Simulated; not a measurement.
# CF4 on InP (111), part 2 of 4

The task, for InP: prepare the clean (111) slab, then adsorb CF4 from several starts and take the binding apart.

DFT PBE+D3(BJ), scalar-relativistic, plane waves, PAW. Earlier steps stand in the parts before.

**4. CF4, tilted, over a top (In) site**

The COD entry's cell or inner coordinates are ideal or old and differ from later refinements, so a difference from it is no clean test against experiment.

File input.yaml:

```yaml
crystal:
  lattice:
    - [8.3347933232, 0.0, 0.0]
    - [-4.1673966616, 7.2181427532, 0.0]
    - [0.0, 0.0, 24.316531407]
  atoms:
    - { symbol: P, position: [0.5, 0.0, 0.3289942906] }
    - { symbol: P, position: [0.5, 0.5, 0.3289942906] }
    - { symbol: P, position: [0.0, 0.0, 0.3289942906] }
    - { symbol: P, position: [0.0, 0.5, 0.3289942906] }
    - { symbol: In, position: [0.1666666667, 0.8333333333, 0.3639773344] }
    - { symbol: In, position: [0.1666666667, 0.3333333333, 0.3639773344] }
    - { symbol: In, position: [0.6666666667, 0.8333333333, 0.3639773344] }
    - { symbol: In, position: [0.6666666667, 0.3333333333, 0.3639773344] }
    - { symbol: P, position: [0.6666666667, 0.8333333333, 0.4795020412] }
    - { symbol: P, position: [0.6666666667, 0.3333333333, 0.4795020412] }
    - { symbol: P, position: [0.1666666667, 0.8333333333, 0.4795020412] }
    - { symbol: P, position: [0.1666666667, 0.3333333333, 0.4795020412] }
    - { symbol: In, position: [0.3333333333, 0.6666666667, 0.5015199098] }
    - { symbol: In, position: [0.3333333333, 0.1666666667, 0.5015199098] }
    - { symbol: In, position: [0.8333333333, 0.6666666667, 0.5015199098] }
    - { symbol: In, position: [0.8333333333, 0.1666666667, 0.5015199098] }
    - { symbol: F, position: [0.3333333333, 0.6666666667, 0.6043306257] }
    - { symbol: C, position: [0.434144149, 0.6773545824, 0.6506653591] }
    - { symbol: F, position: [0.5132103984, 0.8537168141, 0.67251058] }
    - { symbol: F, position: [0.3181409914, 0.5503606766, 0.6891782532] }
    - { symbol: F, position: [0.5718818982, 0.6386437857, 0.6366460899] }
    - { symbol: F, position: [0.8333333333, 1.1666666667, 0.6043306257] }
    - { symbol: C, position: [0.8947437763, 1.2771914516, 0.6506653591] }
    - { symbol: F, position: [0.751444121, 1.2950386348, 0.67251058] }
    - { symbol: F, position: [0.9548089712, 1.1970123442, 0.6891782532] }
    - { symbol: F, position: [1.0394160331, 1.4500492441, 0.6366460899] }
basis:
  ecutwfc: 420
kpoints:
  mp_grid: { grid: [2, 2, 1] }
hamiltonian:
  xc: pbe
  dispersion: d3bj
scf:
  occupations: { method: gaussian, width: 0.05 }
output:
  forces: true
  eigenvalues: true
relax:
  adjacent_minimum: "off"
  f_tol: 0.04
  max_steps: 100
  constraints: [{ sites: [0, 1, 2, 3, 4, 5, 6, 7] }]
efield:
  axis: 3
  dipole_correction: true
  ramp_width: 0.04
```

The run is started by

```
$ dft run input.yaml --threads 4 --pin off --max-ram 12288MiB --backend cpu --events-out ev --progress --plain --runs-dir out
```

What it wrote:

```text
Warning: RAYON_NUM_THREADS=4 ignored (pool sized by the plan → 4); use --threads N
Engine: dft, x86_64-unknown-linux-gnu
Pseudopotentials: kind: paw
Pseudopotential: P, paw, valence charge 5, recommended cutoff 420 eV (normal), P.paw
Pseudopotential: In, paw, valence charge 13, recommended cutoff 420 eV (normal), In.paw
Pseudopotential: F, paw, valence charge 7, recommended cutoff 420 eV (normal), F.paw
Pseudopotential: C, paw, valence charge 4, recommended cutoff 420 eV (normal), C.paw
Functional definition: PBE
  parameter kappa = 0.804
  parameter beta = 0.06672455060314922
  exchange = pbe_x(kappa = kappa, mu = beta*pi^2/3)
  correlation = pbe_c(beta = beta)
Crystal: 26 atoms, lattice volume = 1462.925 Å³
Basis set: ecut = 420 eV, 28449 PW (Γ), exchange–correlation on 120×120×360 points (8 copies of the dense FFT grid, shifted against one another)
Bands: 130, of which v1, the nominal top of the filled ones, is band 104 counted from 1 (103 counted from 0)
Symmetry: 1 space group operations
Space group: P1 (ITA 1), of the structure as read, at distance tolerance 1.1e-4 Å
k-points: 4
Non-local potential: P, projectors of the file, l = 0: 2, l = 1: 2, l = 2: 2
Non-local potential: In, projectors of the file, l = 0: 2, l = 1: 2, l = 2: 2, l = 3: 2
Non-local potential: F, projectors of the file, l = 0: 2, l = 1: 2, l = 2: 1
Non-local potential: C, projectors of the file, l = 0: 2, l = 1: 2, l = 2: 1
PAW form: soft (Blöchl's): semilocal exchange-correlation on the pseudo side does not see the compensation charge
PAW one-centre angular grid: P, 110 points (default); XC on 64 Gauss nodes
PAW one-centre angular grid: In, 590 points (default); XC on 64 Gauss nodes
PAW one-centre angular grid: F, 110 points (default); XC on 64 Gauss nodes
PAW one-centre angular grid: C, 110 points (default); XC on 64 Gauss nodes
Initial density: superposition of atomic densities (neutral atoms: chi_scale 0, normalization atom), corrected by the library's trained network
Initial wavefunctions: pseudopotential atomic-orbital guess
Functional: x = pbe(κ = 0.804, μ = 0.2195149727645171), c = pbe(β = 0.06672455060314922)
SCF iter   1: F=—  HF=-57793.739182 eV  |F-HF|=—  |Δ(HF+E_count)|=         —  Δρ=3.03e-3  dr2=2.53e0  ethr=1.77e-3  p=0.108 e·Å  D=1.33e-2 V/Å  ΔV_dip=-0.32 eV  dr2_dipole=1.40e0  V_vac-E_F(+/−)=5.28/5.60 eV  ⟨swp⟩=8.2  Hψ=2497  notcnv=0  defer=41
efield: sawtooth ramp at fractional position 0.9891 (placed from the atoms, in the widest stretch of the axis that holds none; the zero of the levels goes with the place), width 0.0400; the density the first Hamiltonian is built on has a dipole p = 0.108 e·Å; the dipole correction subtracts the counter field D = 1.33e-2 V/Å, which shifts the + side's vacuum level by -0.32 eV against the − side's; the planar-averaged density in the ramp window peaks in size at 3.1e-5 e/Å³
preconditioner: auto → LDOS  [insulator: Δε(μ)=0.115 eV  Ē_g=13.188 eV  σ=0.050 eV  W_gap=0.89  n_scr=188 (ndim 8)  ℏωp=13.5 eV  f_vac=0.595  D(μ)=4.20/eV (n_scr^D=4)  ε∞_Penn≈2.0  β→1.0]
SCF iter   2: F=—  HF=-57795.567068 eV  |F-HF|=—  |Δ(HF+E_count)|=    1.83e0  Δρ=1.69e-2  dr2=8.05e1  ethr=1.22e-3  p=2.029 e·Å  D=2.51e-1 V/Å  ΔV_dip=-6.10 eV  dr2_dipole=5.18e1  V_vac-E_F(+/−)=0.24/6.35 eV  ⟨swp⟩=5.5  Hψ=1323  notcnv=0  defer=86  recentre
SCF iter   3: F=—  HF=-57793.518461 eV  |F-HF|=—  |Δ(HF+E_count)|=    2.05e0  Δρ=1.83e-3  dr2=8.31e-1  ethr=1.22e-3  p=0.297 e·Å  D=3.68e-2 V/Å  ΔV_dip=-0.89 eV  dr2_dipole=5.18e-1  V_vac-E_F(+/−)=4.75/5.65 eV  ⟨swp⟩=4.0  Hψ=1064  notcnv=0  defer=53
SCF iter   4: F=—  HF=-57793.346754 eV  |F-HF|=—  |Δ(HF+E_count)|=   1.72e-1  Δρ=1.24e-3  dr2=3.17e-1  ethr=4.00e-4  p=0.516 e·Å  D=6.39e-2 V/Å  ΔV_dip=-1.55 eV  dr2_dipole=1.99e-1  V_vac-E_F(+/−)=4.14/5.69 eV  ⟨swp⟩=3.0  Hψ=646  notcnv=0  defer=73
SCF iter   5: F=—  HF=-57793.256740 eV  |F-HF|=—  |Δ(HF+E_count)|=   9.00e-2  Δρ=1.13e-3  dr2=1.22e-1  ethr=1.52e-4  p=0.714 e·Å  D=8.83e-2 V/Å  ΔV_dip=-2.15 eV  dr2_dipole=6.25e-2  V_vac-E_F(+/−)=3.57/5.72 eV  ⟨swp⟩=2.2  Hψ=524  notcnv=0  defer=78
SCF iter   6: F=—  HF=-57793.200092 eV  |F-HF|=—  |Δ(HF+E_count)|=   5.66e-2  Δρ=8.21e-4  dr2=3.19e-2  ethr=5.88e-5  p=0.920 e·Å  D=1.14e-1 V/Å  ΔV_dip=-2.77 eV  dr2_dipole=9.93e-3  V_vac-E_F(+/−)=2.97/5.74 eV  ⟨swp⟩=3.2  Hψ=818  notcnv=0  defer=77
SCF iter   7: F=—  HF=-57793.255114 eV  |F-HF|=—  |Δ(HF+E_count)|=   5.50e-2  Δρ=1.27e-3  dr2=2.01e-1  ethr=1.53e-5  p=1.505 e·Å  D=1.86e-1 V/Å  ΔV_dip=-4.53 eV  dr2_dipole=1.23e-1  V_vac-E_F(+/−)=1.26/5.79 eV  ⟨swp⟩=5.8  Hψ=1857  notcnv=0  defer=74
SCF iter   8: F=—  HF=-57793.217835 eV  |F-HF|=—  |Δ(HF+E_count)|=   3.73e-2  Δρ=6.54e-4  dr2=8.75e-2  ethr=1.53e-5  p=1.416 e·Å  D=1.75e-1 V/Å  ΔV_dip=-4.26 eV  dr2_dipole=5.49e-2  V_vac-E_F(+/−)=1.51/5.77 eV  ⟨swp⟩=2.8  Hψ=928  notcnv=0  defer=75
SCF iter   9: F=—  HF=-57793.194459 eV  |F-HF|=—  |Δ(HF+E_count)|=   2.34e-2  Δρ=3.56e-4  dr2=2.67e-2  ethr=1.53e-5  p=1.302 e·Å  D=1.61e-1 V/Å  ΔV_dip=-3.91 eV  dr2_dipole=1.78e-2  V_vac-E_F(+/−)=1.85/5.76 eV  ⟨swp⟩=2.8  Hψ=716  notcnv=0  defer=75
SCF iter  10: F=—  HF=-57793.183693 eV  |F-HF|=—  |Δ(HF+E_count)|=   1.08e-2  Δρ=9.76e-5  dr2=2.61e-4  ethr=1.28e-5  p=1.135 e·Å  D=1.40e-1 V/Å  ΔV_dip=-3.41 eV  dr2_dipole=9.08e-5  V_vac-E_F(+/−)=2.33/5.75 eV  ⟨swp⟩=3.5  Hψ=783  notcnv=0  defer=75
SCF iter  11: F=-57793.183709 eV  HF=-57793.183722 eV  |F-HF|=1.30e-5  |Δ(HF+E_count)|=   2.93e-5  Δρ=4.50e-5  dr2=3.59e-5  ethr=1.92e-8  p=1.128 e·Å  D=1.40e-1 V/Å  ΔV_dip=-3.39 eV  dr2_dipole=6.43e-6  V_vac-E_F(+/−)=2.36/5.75 eV  ⟨swp⟩=19.8  Hψ=4448  notcnv=0
SCF 1 converged in 11 iterations: F = -57793.183709 eV  dr2 = 3.59e-5
relax step   1: F+E_penalty+E_count = -57793.18370908 eV  Δ(F+E_penalty+E_count) = +0.000e0 eV  max|allowed force component| = 2.482e0 eV/Å  Δτ_max = 0.0000 Å  (11 SCF iters, dr2 threshold 4.00e-5 eV, accepted)
[... from here on, the SCF cycles and remarks between the steps are left out ...]
relax step   2: F+E_penalty+E_count = -57793.95306168 eV  Δ(F+E_penalty+E_count) = -7.694e-1 eV  max|allowed force component| = 1.032e0 eV/Å  Δτ_max = 0.1933 Å  (7 SCF iters, dr2 threshold 1.00e-4 eV, accepted)
relax step   3: F+E_penalty+E_count = -57794.16485089 eV  Δ(F+E_penalty+E_count) = -2.118e-1 eV  max|allowed force component| = 2.204e-1 eV/Å  Δτ_max = 0.1933 Å  (7 SCF iters, dr2 threshold 6.65e-5 eV, accepted)
relax step   4: F+E_penalty+E_count = -57794.21109390 eV  Δ(F+E_penalty+E_count) = -4.624e-2 eV  max|allowed force component| = 1.040e-1 eV/Å  Δτ_max = 0.1947 Å  (9 SCF iters, dr2 threshold 3.04e-6 eV, accepted)
relax step   5: F+E_penalty+E_count = -57794.23624402 eV  Δ(F+E_penalty+E_count) = -2.515e-2 eV  max|allowed force component| = 5.869e-2 eV/Å  Δτ_max = 0.1948 Å  (11 SCF iters, accepted)
relax step   6: F+E_penalty+E_count = -57794.24983695 eV  Δ(F+E_penalty+E_count) = -1.359e-2 eV  max|allowed force component| = 1.834e-1 eV/Å  Δτ_max = 0.1947 Å  (11 SCF iters, accepted)
relax step   7: F+E_penalty+E_count = -57794.25806847 eV  Δ(F+E_penalty+E_count) = -8.232e-3 eV  max|allowed force component| = 2.343e-1 eV/Å  Δτ_max = 0.1702 Å  (7 SCF iters, dr2 threshold 1.07e-5 eV, accepted)
relax step   8: F+E_penalty+E_count = -57794.26753527 eV  Δ(F+E_penalty+E_count) = -9.467e-3 eV  max|allowed force component| = 2.061e-1 eV/Å  Δτ_max = 0.1071 Å  (6 SCF iters, dr2 threshold 5.49e-5 eV, accepted)
relax step   9: F+E_penalty+E_count = -57794.28614206 eV  Δ(F+E_penalty+E_count) = -1.861e-2 eV  max|allowed force component| = 3.151e-1 eV/Å  Δτ_max = 0.1943 Å  (11 SCF iters, dr2 threshold 3.29e-5 eV, accepted)
relax step  10: F+E_penalty+E_count = -57794.33342615 eV  Δ(F+E_penalty+E_count) = -4.728e-2 eV  max|allowed force component| = 4.213e-1 eV/Å  Δτ_max = 0.1938 Å  (13 SCF iters, dr2 threshold 7.68e-5 eV, accepted)
relax step  11: F+E_penalty+E_count = -57794.36680504 eV  Δ(F+E_penalty+E_count) = -3.338e-2 eV  max|allowed force component| = 3.244e-1 eV/Å  Δτ_max = 0.1946 Å  (13 SCF iters, dr2 threshold 1.00e-4 eV, accepted)
relax step  12: F+E_penalty+E_count = -57794.36086644 eV  Δ(F+E_penalty+E_count) = +5.939e-3 eV  max|allowed force component| = 2.794e-1 eV/Å  Δτ_max = 0.1663 Å  (11 SCF iters, dr2 threshold 6.24e-5 eV, rejected (line search))
relax step  13: F+E_penalty+E_count = -57794.39350398 eV  Δ(F+E_penalty+E_count) = -2.670e-2 eV  max|allowed force component| = 1.287e-1 eV/Å  Δτ_max = 0.0804 Å  (17 SCF iters, accepted)
relax step  14: F+E_penalty+E_count = -57794.40334927 eV  Δ(F+E_penalty+E_count) = -9.845e-3 eV  max|allowed force component| = 4.004e-2 eV/Å  Δτ_max = 0.1000 Å  (15 SCF iters, dr2 threshold 2.61e-6 eV, accepted)
relax step  15: F+E_penalty+E_count = -57794.40679223 eV  Δ(F+E_penalty+E_count) = -3.443e-3 eV  max|allowed force component| = 2.391e-2 eV/Å  Δτ_max = 0.0753 Å  (17 SCF iters, accepted)
relax step  16: F+E_penalty+E_count = -57794.41028872 eV  Δ(F+E_penalty+E_count) = -3.496e-3 eV  max|allowed force component| = 4.671e-2 eV/Å  Δτ_max = 0.1426 Å  (14 SCF iters, accepted)
relax step  17: F+E_penalty+E_count = -57794.41157584 eV  Δ(F+E_penalty+E_count) = -1.287e-3 eV  max|allowed force component| = 3.423e-2 eV/Å  Δτ_max = 0.0827 Å  (15 SCF iters, accepted)
SCF converged after 15 iterations
Free energy (F): -57794.411576 eV
Harris-Foulkes:  -57794.411576 eV  (|F-HF|=2.59e-8)
Internal energy: -57794.375624 eV  (E = F + TS)
E sigma→0 (E₀):  -57794.393600 eV
Entropy (-TS):   -0.035952 eV (-1.383 meV/atom)
Fermi energy:    -0.645463 eV
Dipole field:    D = 0.089444 V/Å  (p = 0.723118 e·Å, saw-weighted, corrected)
Work function:   Φ+ = 3.6963 eV   Φ− = 5.8712 eV
Levels:          The Fermi level and band energies are counted from a zero that moves with the ramp; work functions are not
--- Per-component energies (eV) ---
  E_band       = -2477.625267
  E_kinetic    = 4309.156817
  E_local      = -105401.983109  (includes V_loc(G=0)·N_el)
  E_nonlocal   = 3845.147538
  E_hartree    = 49990.809528
  E_xc         = -2929.944832
  E_vxc        = -2192.452353  (∫ρ·V_xc dr)
  E_paw        = -39593.894905  (= ΣΔE_a)
  E_vpaw       = -3025.043887  (= ΣTr[D̂ρ^β])
  E_aug_tail   = 0.016599  (compensation charges beyond the density's cutoff)
  E_efield     = 0.032339  (sawtooth field / dipole correction)
  E_vefield    = 5.931786  (∫n·V_field dr)
  E_ewald      = 31989.975382
  E_disp       = -3.690981  (pairwise vdW)
  E_smearing   = -0.035952  (= −TS)
  E_closure    = 0.000000  (closes the sum)
  Σ components = -57794.411576   (vs F -57794.411576, Δ=0.00e0)
--- Forces (eV/Å), atoms counted from 1 ---
  atom   1  P      0.04965017    -0.03412418     0.04027646
  atom   2  P      0.00085901     0.05778559     0.03031580
  atom   3  P     -0.05171966    -0.03240746     0.03670318
  atom   4  P      0.00033511    -0.00560027     0.19090354
  atom   5  In    -0.00589208     0.17420844    -0.06861646
  atom   6  In     0.15564627    -0.08244361    -0.08522271
  atom   7  In     0.00415106    -0.00892461    -0.06466987
  atom   8  In    -0.15674689    -0.07775840    -0.07032848
  atom   9  P      0.00379955    -0.00269733    -0.01434959
  atom  10  P     -0.00528915    -0.00175933     0.00182546
  atom  11  P      0.00062139     0.00672743     0.00093298
  atom  12  P      0.00141945    -0.00193963     0.00812276
  atom  13  In    -0.00084391    -0.00013209    -0.00218142
  atom  14  In     0.00252932    -0.00083590    -0.01627474
  atom  15  In     0.00073619    -0.00258919     0.00463545
  atom  16  In    -0.00414887     0.00443707     0.00305809
  atom  17  F      0.00261077     0.01000123     0.00984355
  atom  18  C      0.03423148    -0.01818388     0.00512360
  atom  19  F     -0.01059855    -0.01157351    -0.01537319
  atom  20  F      0.01124204     0.02582904    -0.01251221
  atom  21  F     -0.03108762    -0.00590965     0.01398564
  atom  22  F      0.00455693     0.00162758     0.01125610
  atom  23  C     -0.01605380     0.02641747    -0.01102085
  atom  24  F      0.01628923     0.00070748    -0.00468634
  atom  25  F      0.00019143    -0.00587023    -0.00443932
  atom  26  F     -0.00647491    -0.01498327     0.01266544
  max |Σ_I F_I| component: 2.71e-5 eV/Å
--- Band table (eV) ---
  k-point 0: bands = ["-31.6935", "-31.6462", "-28.8036", "-28.7946", "-28.7907", "-28.7621", "-28.7454", "-28.7435", "-15.7409", "-15.7103", "-15.6959", "-15.6906", "-15.5912", "-15.5900", "-15.5725", "-15.5671", "-15.5532", "-15.5462", "-15.5273", "-15.5205", "-15.5179", "-15.5100", "-15.4451", "-15.3533", "-15.2852", "-14.9088", "-14.9073", "-14.8159", "-14.8149", "-14.8015", "-14.7150", "-14.7149", "-14.7121", "-14.6731", "-14.5978", "-14.5975", "-14.5884", "-14.5877", "-14.5750", "-14.5676", "-14.5593", "-14.5588", "-14.5094", "-14.5008", "-14.5004", "-14.4882", "-14.4882", "-14.4525", "-14.4489", "-14.4485", "-12.9418", "-12.9133", "-12.8936", "-12.8803", "-12.8624", "-12.8428", "-11.8920", "-10.6213", "-10.6008", "-10.5971", "-10.5205", "-9.4141", "-9.3845", "-9.3838", "-9.2444", "-9.2313", "-9.1664", "-9.1496", "-8.7878", "-8.7331", "-8.7170", "-8.6571", "-8.5819", "-8.5361", "-7.5088", "-7.4762", "-7.4684", "-7.4428", "-7.4037", "-7.3962", "-6.7506", "-6.7493", "-6.5003", "-5.7785", "-5.7760", "-5.7562", "-4.8789", "-3.2460", "-3.0274", "-3.0258", "-2.9186", "-2.8093", "-2.8061", "-2.4104", "-1.7873", "-1.7865", "-1.7850", "-1.7316", "-1.7271", "-1.4064", "-1.2603", "-1.2524", "-0.6425", "-0.6096", "-0.6090", "-0.0361", "0.6037", "0.6298", "0.7111", "0.7649", "0.9595", "1.4397", "1.5489", "1.7467", "1.7506", "2.0750", "2.4117", "2.9604", "2.9999", "3.0288", "3.4657", "3.4726", "3.6151", "3.9376", "3.9601", "4.2186", "4.3085", "4.3108", "4.4835", "4.6068"]
[... 3 lines left out ...]
--- Relaxed structure (17 steps of the walk, 16 accepted, 0 SCFs on fresh bases) ---
  F+E_penalty+E_count = -57794.41157584 eV   max|allowed force component| = 3.423e-2 eV/Å
  atoms:
    - { symbol: P, position: [0.5, 0.0, 0.32899429059999996] }
    - { symbol: P, position: [0.49999999999999994, 0.4999999999999999, 0.32899429059999996] }
    - { symbol: P, position: [0.0, 0.0, 0.32899429059999996] }
    - { symbol: P, position: [-5.551115123125783e-17, 0.4999999999999999, 0.32899429059999996] }
    - { symbol: In, position: [0.16666666669999988, 0.8333333332999998, 0.3639773344] }
    - { symbol: In, position: [0.16666666669999997, 0.3333333332999999, 0.3639773344] }
    - { symbol: In, position: [0.6666666666999999, 0.8333333332999998, 0.3639773344] }
    - { symbol: In, position: [0.6666666667, 0.3333333332999999, 0.3639773344] }
    - { symbol: P, position: [0.6654870108391615, 0.8316089382847703, 0.4774195515078927] }
    - { symbol: P, position: [0.6388591074077148, 0.31835761628118686, 0.47594385306571935] }
    - { symbol: P, position: [0.17820635696213966, 0.8583515337809182, 0.4759885132028419] }
    - { symbol: P, position: [0.17971225857289178, 0.3190370884662794, 0.47572919052280604] }
    - { symbol: In, position: [0.3189569843204869, 0.6590066041275152, 0.48838682131321404] }
    - { symbol: In, position: [0.33177225299801033, 0.1648362516450297, 0.5380748240225265] }
    - { symbol: In, position: [0.8383423805949735, 0.6582309566612593, 0.4889618410723874] }
    - { symbol: In, position: [0.8391844404287592, 0.1780590626591466, 0.48755807349854624] }
    - { symbol: F, position: [0.3932308229424085, 0.7067029375272278, 0.6274727249492087] }
    - { symbol: C, position: [0.48898553814566853, 0.6584441739673317, 0.6612399900224712] }
    - { symbol: F, position: [0.5600986937873751, 0.7811370021908958, 0.702290538931392] }
    - { symbol: F, position: [0.3759290913371303, 0.4900928861856823, 0.6817640903443927] }
    - { symbol: F, position: [0.6262694981281343, 0.6566311691521769, 0.6333691658069877] }
    - { symbol: F, position: [0.7918799157401564, 1.1452395805126483, 0.6249325507565542] }
    - { symbol: C, position: [0.8358373462854986, 1.296235582557826, 0.6551867898392055] }
    - { symbol: F, position: [0.6812340597226351, 1.2948230908501117, 0.6702509877040104] }
    - { symbol: F, position: [0.9291195564475763, 1.29622109320597, 0.6997964057633206] }
    - { symbol: F, position: [0.9416556319781544, 1.447869334036688, 0.6252362603543328] }
```

Wall time 1.8 min (4 threads of AMD EPYC 9R45 (Zen 5), shared host); peak memory 3.8 GiB.

Relaxation path:

| step | E - E(step 1) (eV/cell) | largest force component (eV/Å) |
| --- | --- | --- |
| 1 | 0.0000 | 2.4819 |
| 2 | -0.7694 | 1.0316 |
| 3 | -0.9811 | 0.2204 |
| 4 | -1.0274 | 0.1040 |
| 5 | -1.0525 | 0.0587 |
| 6 | -1.0661 | 0.1834 |
| 7 | -1.0744 | 0.2343 |
| 8 | -1.0838 | 0.2061 |
| 9 | -1.1024 | 0.3151 |
| 10 | -1.1497 | 0.4213 |
| 11 | -1.1831 | 0.3244 |
| 12 | -1.1772 | 0.2794 |
| 13 | -1.2098 | 0.1287 |
| 14 | -1.2196 | 0.0400 |
| 15 | -1.2231 | 0.0239 |
| 16 | -1.2266 | 0.0467 |
| 17 | -1.2279 | 0.0342 |

Step 1 is the start. Step 12 was tried and not accepted.

Read from this run: work function 3.70 eV (top face), 5.87 eV (bottom face); dipole along +c 0.723 e·Å per cell.

Plane-averaged electrostatic potential energy of an electron across the slab, counted from the Fermi level:

(z (Å), V (eV)): (2.16, 5.87), (2.70, 5.87), (2.97, 5.87), (3.51, 5.87), (3.78, 5.87), (4.32, 5.87), (4.59, 5.87), (5.13, 5.86), (5.67, 5.82), (5.94, 5.77), (6.48, 5.41), (6.75, 4.88), (7.29, 1.43), (7.57, -2.54), (8.11, -9.03), (8.65, -8.45), (8.92, -6.65), (9.46, -2.11), (9.73, 0.75), (10.27, 2.68), (10.54, 1.98), (11.08, -4.86), (11.62, -12.33), (11.89, -11.50), (12.43, -4.72), (12.70, -2.13), (13.24, 0.37), (13.51, 1.19), (14.05, 2.83), (14.59, 2.66), (14.86, 0.74), (15.40, -1.78), (15.67, -1.80), (16.21, -1.68), (16.48, -1.09), (17.02, 0.40), (17.56, 2.68), (17.83, 3.49), (18.37, 3.67), (18.64, 3.69), (19.18, 3.70), (19.45, 3.70), (19.99, 3.70), (20.53, 3.70), (20.80, 3.70), (21.34, 3.70), (21.61, 3.70), (22.16, 3.70), (22.43, 3.70), (22.97, 3.70)

(Part 2 of 4 ends here.)
